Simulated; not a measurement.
# ZrIn3: a relaxation

Aim: relax the cell and atoms of ZrIn3.

Computed with an electronic-structure code (DFT LDA, scalar-relativistic, plane waves, PAW, unless a step's input says otherwise).

**1. The structure to begin with**

Symmetry: I4/mmm, No. 139, tetragonal system. The conventional cell has a = 4.263 Å, b = 4.263 Å, c = 9.870 Å, α = 90.00°, β = 90.00°, γ = 90.00°. Zr (site symmetry 4/mmm) is surrounded by 12 In at 3.01 to 3.26 Å. In (site symmetry -4m2) has 8 In at 3.01 to 3.26 Å and 4 Zr at 3.26 Å as nearest neighbours. Around In (site symmetry 4/mmm) lie 4 Zr at 3.01 Å and 8 In at 3.26 Å.

Coordinates:

```cif
data_structure
_symmetry_space_group_name_H-M 'P 1'
_symmetry_Int_Tables_number 1
_cell_length_a 5.7829
_cell_length_b 5.7829
_cell_length_c 5.7829
_cell_angle_alpha 136.743
_cell_angle_beta 136.743
_cell_angle_gamma 62.834
_cell_volume 89.69
loop_
_atom_site_label
_atom_site_type_symbol
_atom_site_fract_x
_atom_site_fract_y
_atom_site_fract_z
_atom_site_occupancy
Zr1 Zr 0.00000 0.00000 0.00000 1
In1 In 0.25000 0.75000 0.50000 1
In2 In 0.75000 0.25000 0.50000 1
In3 In 0.50000 0.50000 0.00000 1
```

The structure comes from the Materials Project (structure only).

**2. A first look at the start**

The input, input.yaml:

```yaml
crystal:
  lattice:
    - [-2.1315156524, 2.1315156524, 4.9351089077]
    - [2.1315156524, -2.1315156524, 4.9351089077]
    - [2.1315156524, 2.1315156524, -4.9351089077]
  atoms:
    - { symbol: Zr, position: [0.0, 0.0, 0.0] }
    - { symbol: In, position: [0.25, 0.75, 0.5] }
    - { symbol: In, position: [0.75, 0.25, 0.5] }
    - { symbol: In, position: [0.5, 0.5, 0.0] }
basis:
  ecutwfc: 420
kpoints:
  mp_grid: { grid: [6, 6, 6] }
hamiltonian:
  xc: lda
scf:
  occupations: { method: gaussian, width: 0.1 }
output:
  forces: true
  stress: true
  eigenvalues: true
```

Log, cut to the lines that bear on the results:

```text
[...]
SCF converged after 6 iterations
Free energy (F): -20450.185328 eV
[...]
E sigma→0 (E₀):  -20450.183020 eV
Entropy (-TS):   -0.004615 eV (-1.154 meV/atom)
Fermi energy:    12.467802 eV
[...]
--- Forces (eV/Å), atoms counted from 1 ---
  atom   1  Zr    -0.00000000     0.00000000     0.00000000
  atom   2  In     0.00000000    -0.00000000     0.00000000
  atom   3  In    -0.00000000    -0.00000000     0.00000000
  atom   4  In     0.00000000     0.00000000     0.00000000
[...]
--- Stress (GPa, compression-positive) ---
       -5.071348       0.000000       0.000000
        0.000000      -5.071348       0.000000
        0.000000      -0.000000      -4.756871
  P = ⅓ Tr σ = -4.9665 GPa (-49.665 kbar)
--- Band table (eV; the first three rows and the last of 30) ---
[...]
```

Run time: 7.6 s. Hardware: 1 thread of an Arm CPU, shared host; peak memory 0.37 GiB.

From the probe: pressure -5.0 GPa, largest force 0.00 eV/Å, gap on this mesh none (metal). The gap decides the next run's mesh: 14×14×14 points.

**3. Full relaxation**

Edit input.yaml of step 2 so:

```diff
@@ -13,3 +13,3 @@
 kpoints:
-  mp_grid: { grid: [6, 6, 6] }
+  mp_grid: { grid: [14, 14, 14] }
 hamiltonian:
@@ -22 +22,6 @@
   eigenvalues: true
+relax:
+  adjacent_minimum: "off"
+  f_tol: 0.005
+  max_steps: 80
+  cell: { stress_tol: 0.05 }
```

Log:

```text
Warning: RAYON_NUM_THREADS=1 ignored (pool sized by the plan → 1); use --threads N
Engine: dft, aarch64-unknown-linux-gnu
Pseudopotentials: kind: paw
Pseudopotential: Zr, paw, valence charge 12, recommended cutoff 420 eV (normal), Zr.paw
Pseudopotential: In, paw, valence charge 13, recommended cutoff 420 eV (normal), In.paw
Functional definition: SPW92
  exchange = slater_x
  correlation = pw_c
Crystal: 4 atoms, lattice volume = 89.688 Å³
Basis set: ecut = 420 eV, 1753 PW (Γ)
Bands: 31, of which v1, the nominal top of the filled ones, is band 26 counted from 1 (25 counted from 0)
Symmetry: 16 space group operations
Space group: I4/mmm (ITA 139), of the structure as read, at distance tolerance 4.5e-5 Å
k-points: 244 of 2744
Non-local potential: Zr, projectors of the file, l = 0: 3, l = 1: 2, l = 2: 2, l = 3: 2
Non-local potential: In, projectors of the file, l = 0: 2, l = 1: 2, l = 2: 2, l = 3: 2
PAW form: soft (Blöchl's): semilocal exchange-correlation on the pseudo side does not see the compensation charge
PAW frozen core: Zr, regenerated for the run's functional, and the local potential with it (the file was generated under x = pbe(κ = 0.804, μ = 0.2195149727645171), c = pbe(β = 0.06672455060314922))
PAW frozen core: In, regenerated for the run's functional, and the local potential with it (the file was generated under x = pbe(κ = 0.804, μ = 0.2195149727645171), c = pbe(β = 0.06672455060314922))
PAW one-centre angular grid: Zr, 590 points (default); XC on 64 Gauss nodes
PAW one-centre angular grid: In, 590 points (default); XC on 64 Gauss nodes
Initial density: superposition of atomic densities (neutral atoms: chi_scale 0, normalization atom), corrected by the library's trained network
Initial wavefunctions: pseudopotential atomic-orbital guess
Functional: x = slater, c = lda
SCF iter   1: F=—  HF=-20450.198468 eV  |F-HF|=—  |Δ(HF+E_count)|=         —  Δρ=8.74e-3  dr2=4.31e-2  ethr=1.77e-3  ⟨swp⟩=5.9  Hψ=32010  notcnv=0
preconditioner: auto → Kerker (q_TF=auto, 2.483 Å⁻¹)  [metal: Δε(μ)=0.010 eV  Ē_g=15.187 eV  σ=0.100 eV  W_gap=0.06  n_scr=30 (ndim 8)  ℏωp=27.4 eV  f_vac=0.000  D(μ)=1.30/eV (n_scr^D=10)]
SCF iter   2: F=—  HF=-20450.186287 eV  |F-HF|=—  |Δ(HF+E_count)|=   1.22e-2  Δρ=3.78e-3  dr2=8.59e-3  ethr=8.45e-5  ⟨swp⟩=2.0  Hψ=13681  notcnv=0
SCF iter   3: F=—  HF=-20450.183819 eV  |F-HF|=—  |Δ(HF+E_count)|=   2.47e-3  Δρ=6.10e-4  dr2=2.55e-4  ethr=1.68e-5  ⟨swp⟩=2.0  Hψ=12511  notcnv=0
SCF iter   4: F=—  HF=-20450.183794 eV  |F-HF|=—  |Δ(HF+E_count)|=   2.51e-5  Δρ=1.45e-4  dr2=2.65e-5  ethr=5.00e-7  ⟨swp⟩=2.0  Hψ=12584  notcnv=0
SCF iter   5: F=—  HF=-20450.183790 eV  |F-HF|=—  |Δ(HF+E_count)|=   4.52e-6  Δρ=3.59e-5  dr2=1.41e-6  ethr=5.20e-8  ⟨swp⟩=2.1  Hψ=8836  notcnv=0
SCF iter   6: F=-20450.183789 eV  HF=-20450.183789 eV  |F-HF|=1.92e-8  |Δ(HF+E_count)|=   3.26e-7  Δρ=6.10e-6  dr2=3.75e-8  ethr=1.96e-10  ⟨swp⟩=7.0  Hψ=38064  notcnv=0
SCF 1 converged in 6 iterations: F = -20450.183789 eV  dr2 = 3.75e-8
relax step   1: F+E_penalty+E_count = -20450.18378933 eV  Δ(F+E_penalty+E_count) = +0.000e0 eV  max|allowed force component| = 1.648e-17 eV/Å  Δτ_max = 0.0000 Å  P = -4.965 GPa  Ω = 89.688 Å³  (6 SCF iters, dr2 threshold 1.00e-7 eV, accepted)
Crystal: 4 atoms, lattice volume = 79.292 Å³
Basis set: ecut = 420 eV, 1571 PW (Γ)
Initial density: handed on by an earlier stage of this run
Initial wavefunctions: those handed on with the density
iter 1 solved again at ethr=5.19e-4 eV; its pass at ethr=3.10e-3 eV (dr2=2.64e-1 eV) is discarded
SCF iter   1: F=—  HF=-20450.228126 eV  |F-HF|=—  |Δ(HF+E_count)|=         —  Δρ=1.01e-2  dr2=2.66e-1  ethr=5.19e-4  ⟨swp⟩=1.0  Hψ=38699  notcnv=0
preconditioner: auto → Kerker (q_TF=auto, 2.535 Å⁻¹)  [metal: Δε(μ)=0.032 eV  Ē_g=15.535 eV  σ=0.100 eV  W_gap=0.18  n_scr=22 (ndim 8)  ℏωp=29.2 eV  f_vac=0.000  D(μ)=1.09/eV (n_scr^D=2)]
SCF iter   2: F=—  HF=-20450.178464 eV  |F-HF|=—  |Δ(HF+E_count)|=   4.97e-2  Δρ=4.74e-3  dr2=5.59e-2  ethr=5.19e-4  ⟨swp⟩=2.0  Hψ=9370  notcnv=0
SCF iter   3: F=—  HF=-20450.164588 eV  |F-HF|=—  |Δ(HF+E_count)|=   1.39e-2  Δρ=1.41e-3  dr2=3.18e-3  ethr=1.10e-4  ⟨swp⟩=2.0  Hψ=8618  notcnv=0
SCF iter   4: F=—  HF=-20450.163512 eV  |F-HF|=—  |Δ(HF+E_count)|=   1.08e-3  Δρ=2.83e-4  dr2=9.01e-5  ethr=6.24e-6  ⟨swp⟩=2.9  Hψ=12976  notcnv=0
SCF iter   5: F=—  HF=-20450.163486 eV  |F-HF|=—  |Δ(HF+E_count)|=   2.61e-5  Δρ=7.45e-5  dr2=5.79e-6  ethr=1.77e-7  ⟨swp⟩=2.0  Hψ=9077  notcnv=0
SCF iter   6: F=—  HF=-20450.163485 eV  |F-HF|=—  |Δ(HF+E_count)|=   1.74e-6  Δρ=2.05e-5  dr2=4.78e-7  ethr=7.84e-10  ⟨swp⟩=7.2  Hψ=36672  notcnv=0
SCF iter   7: F=-20450.163484 eV  HF=-20450.163484 eV  |F-HF|=2.91e-9  |Δ(HF+E_count)|=   1.35e-7  Δρ=3.25e-6  dr2=8.87e-9  ethr=7.84e-10  ⟨swp⟩=4.0  Hψ=22590  notcnv=0
SCF 2 converged in 7 iterations: F = -20450.163484 eV  dr2 = 8.87e-9
relax step   2: F+E_penalty+E_count = -20450.16348449 eV  Δ(F+E_penalty+E_count) = +2.030e-2 eV  max|allowed force component| = 2.429e-17 eV/Å  Δτ_max = 0.0000 Å  P = +7.066 GPa  Ω = 79.292 Å³  energy of the carried Pulay correction = +1.646e-3 eV  (7 SCF iters, dr2 threshold 4.00e-7 eV, rejected (line search))
Crystal: 4 atoms, lattice volume = 85.079 Å³
Basis set: ecut = 420 eV, 1653 PW (Γ)
iter 1 solved again at ethr=2.17e-4 eV; its pass at ethr=3.10e-3 eV (dr2=1.10e-1 eV) is discarded
SCF iter   1: F=—  HF=-20450.296094 eV  |F-HF|=—  |Δ(HF+E_count)|=         —  Δρ=6.15e-3  dr2=1.12e-1  ethr=2.17e-4  ⟨swp⟩=1.0  Hψ=39022  notcnv=0
preconditioner: auto → Kerker (q_TF=auto, 2.505 Å⁻¹)  [metal: Δε(μ)=0.019 eV  Ē_g=15.584 eV  σ=0.100 eV  W_gap=0.11  n_scr=30 (ndim 8)  ℏωp=28.2 eV  f_vac=0.000  D(μ)=1.22/eV (n_scr^D=2)]
SCF iter   2: F=—  HF=-20450.275580 eV  |F-HF|=—  |Δ(HF+E_count)|=   2.05e-2  Δρ=2.89e-3  dr2=2.38e-2  ethr=2.17e-4  ⟨swp⟩=2.0  Hψ=8307  notcnv=0
SCF iter   3: F=—  HF=-20450.269813 eV  |F-HF|=—  |Δ(HF+E_count)|=   5.77e-3  Δρ=8.51e-4  dr2=1.26e-3  ethr=4.67e-5  ⟨swp⟩=2.0  Hψ=8597  notcnv=0
SCF iter   4: F=—  HF=-20450.269376 eV  |F-HF|=—  |Δ(HF+E_count)|=   4.37e-4  Δρ=1.94e-4  dr2=5.01e-5  ethr=2.47e-6  ⟨swp⟩=2.0  Hψ=13532  notcnv=0
SCF iter   5: F=—  HF=-20450.269368 eV  |F-HF|=—  |Δ(HF+E_count)|=   8.39e-6  Δρ=5.54e-5  dr2=4.33e-6  ethr=9.82e-8  ⟨swp⟩=2.1  Hψ=9227  notcnv=0
SCF iter   6: F=—  HF=-20450.269365 eV  |F-HF|=—  |Δ(HF+E_count)|=   2.85e-6  Δρ=1.55e-5  dr2=3.36e-7  ethr=8.49e-9  ⟨swp⟩=2.2  Hψ=9984  notcnv=0
SCF iter   7: F=—  HF=-20450.269365 eV  |F-HF|=—  |Δ(HF+E_count)|=   9.59e-8  Δρ=3.08e-6  dr2=1.10e-8  ethr=6.58e-10  ⟨swp⟩=2.2  Hψ=12460  notcnv=0
SCF iter   8: F=—  HF=-20450.269365 eV  |F-HF|=—  |Δ(HF+E_count)|=   1.72e-9  Δρ=5.94e-7  dr2=2.48e-10  ethr=2.15e-11  ⟨swp⟩=2.7  Hψ=13690  notcnv=0
SCF iter   9: F=-20450.269365 eV  HF=-20450.269365 eV  |F-HF|=1.46e-11  |Δ(HF+E_count)|=  6.18e-11  Δρ=1.39e-7  dr2=1.62e-11  ethr=1.00e-12  ⟨swp⟩=4.7  Hψ=27069  notcnv=0
the search or the solves at the SCF's close seem to have found levels that the self-consistency loop had missed (the run counts 1). By its estimate they hold under 1e-12 electrons; where the run keeps them, the occupations were computed again with them
SCF 3 converged in 9 iterations: F = -20450.269365 eV  dr2 = 1.62e-11
relax step   3: F+E_penalty+E_count = -20450.26936456 eV  Δ(F+E_penalty+E_count) = -8.558e-2 eV  max|allowed force component| = 2.776e-17 eV/Å  Δτ_max = 0.0000 Å  P = -0.686 GPa  Ω = 85.079 Å³  energy of the carried Pulay correction = +7.058e-4 eV  (9 SCF iters, accepted)
Step cancelled. What follows is not a result of the run: it is the report of the last solve that finished, which converged after 9 SCF iterations.
Free energy (F): -20450.269365 eV
Harris-Foulkes:  -20450.269365 eV  (|F-HF|=1.46e-11)
Internal energy: -20450.263404 eV  (E = F + TS)
E sigma→0 (E₀):  -20450.266384 eV
Entropy (-TS):   -0.005960 eV (-1.490 meV/atom)
Fermi energy:    13.366137 eV
--- Per-component energies (eV) ---
  E_band       = -52.432705
  E_kinetic    = 1069.626617
  E_local      = -3445.764193  (includes V_loc(G=0)·N_el)
  E_nonlocal   = 1192.629834
  E_hartree    = 1310.292934
  E_xc         = -805.389637
  E_vxc        = -499.371437  (∫ρ·V_xc dr)
  E_paw        = -14893.127672  (= ΣΔE_a)
  E_vpaw       = -990.139552  (= ΣTr[D̂ρ^β])
  E_aug_tail   = 0.000092  (compensation charges beyond the density's cutoff)
  E_ewald      = -4879.755389
  E_core_change = 1.224010  (= ΣΔE_core)
  E_smearing   = -0.005960  (= −TS)
  E_closure    = 0.000000  (closes the sum)
  Σ components = -20450.269365   (vs F -20450.269365, Δ=0.00e0)
--- Forces (eV/Å), atoms counted from 1 ---
  atom   1  Zr    -0.00000000     0.00000000     0.00000000
  atom   2  In    -0.00000000    -0.00000000    -0.00000000
  atom   3  In     0.00000000    -0.00000000     0.00000000
  atom   4  In     0.00000000    -0.00000000     0.00000000
  max |Σ_I F_I| component: 6.94e-17 eV/Å
--- Stress (GPa, compression-positive) ---
       -0.763394       0.000000       0.000000
        0.000000      -0.763394      -0.000000
        0.000000      -0.000000      -0.608038
  P = ⅓ Tr σ = -0.7116 GPa (-7.116 kbar)
--- Band table (eV; the first three rows and the last of 244) ---
  k-point 0: bands = ["-35.4368", "-13.5610", "-13.5610", "-13.4924", "-1.5602", "-1.3174", "-1.2562", "-1.0737", "-1.0737", "-1.0168", "-1.0168", "-0.9678", "-0.9356", "-0.9135", "-0.7067", "-0.6701", "-0.6701", "-0.6399", "-0.3735", "3.3616", "9.6036", "10.6840", "12.1172", "12.1172", "12.2073", "13.4873", "14.9273", "15.4311", "15.4311", "17.0049", "17.2394"]
  k-point 1: bands = ["-35.4366", "-13.5645", "-13.5629", "-13.4922", "-1.5365", "-1.2997", "-1.2409", "-1.0852", "-1.0624", "-1.0180", "-1.0176", "-0.9596", "-0.9246", "-0.9048", "-0.7222", "-0.6862", "-0.6657", "-0.6528", "-0.4056", "3.4623", "9.6743", "10.6214", "11.4776", "12.0906", "12.1815", "14.0190", "14.2487", "15.5665", "15.8984", "16.4690", "16.9514"]
  k-point 2: bands = ["-35.4361", "-13.5733", "-13.5679", "-13.4915", "-1.4783", "-1.2507", "-1.1960", "-1.1074", "-1.0326", "-1.0225", "-1.0209", "-0.9413", "-0.8924", "-0.8854", "-0.7579", "-0.7294", "-0.6887", "-0.6782", "-0.4770", "3.7631", "9.8571", "10.4775", "10.5998", "11.8227", "12.2976", "12.8691", "15.3580", "15.8300", "15.9466", "16.1984", "16.7086"]
  k-point 243: bands = ["-35.4367", "-13.5605", "-13.5605", "-13.4971", "-1.5430", "-1.4129", "-1.3057", "-1.3057", "-1.1758", "-1.0779", "-0.9858", "-0.8868", "-0.7720", "-0.7720", "-0.6729", "-0.6729", "-0.6451", "-0.5724", "-0.3735", "4.7781", "5.7147", "11.4274", "12.3650", "12.3650", "13.2132", "14.4834", "14.4834", "14.9078", "16.5432", "17.7526", "17.8051"]
End of that report.
Error: SIGTERM received: cancelled by the caller after 3 completed ionic steps
```

Run time: 3.1 min. Hardware: 1 thread of an Arm CPU, shared host.

It was stopped at the time limit.

**4. What came out**

| quantity | value |
| --- | --- |
| probe | converged |
| relax | timeout |
| probe: pressure, largest force, gap | -5.0 GPa, 0.00 eV/Å, none (metal) |

**Reading.** Only the probe's values stand, at the starting geometry and on a coarse mesh.
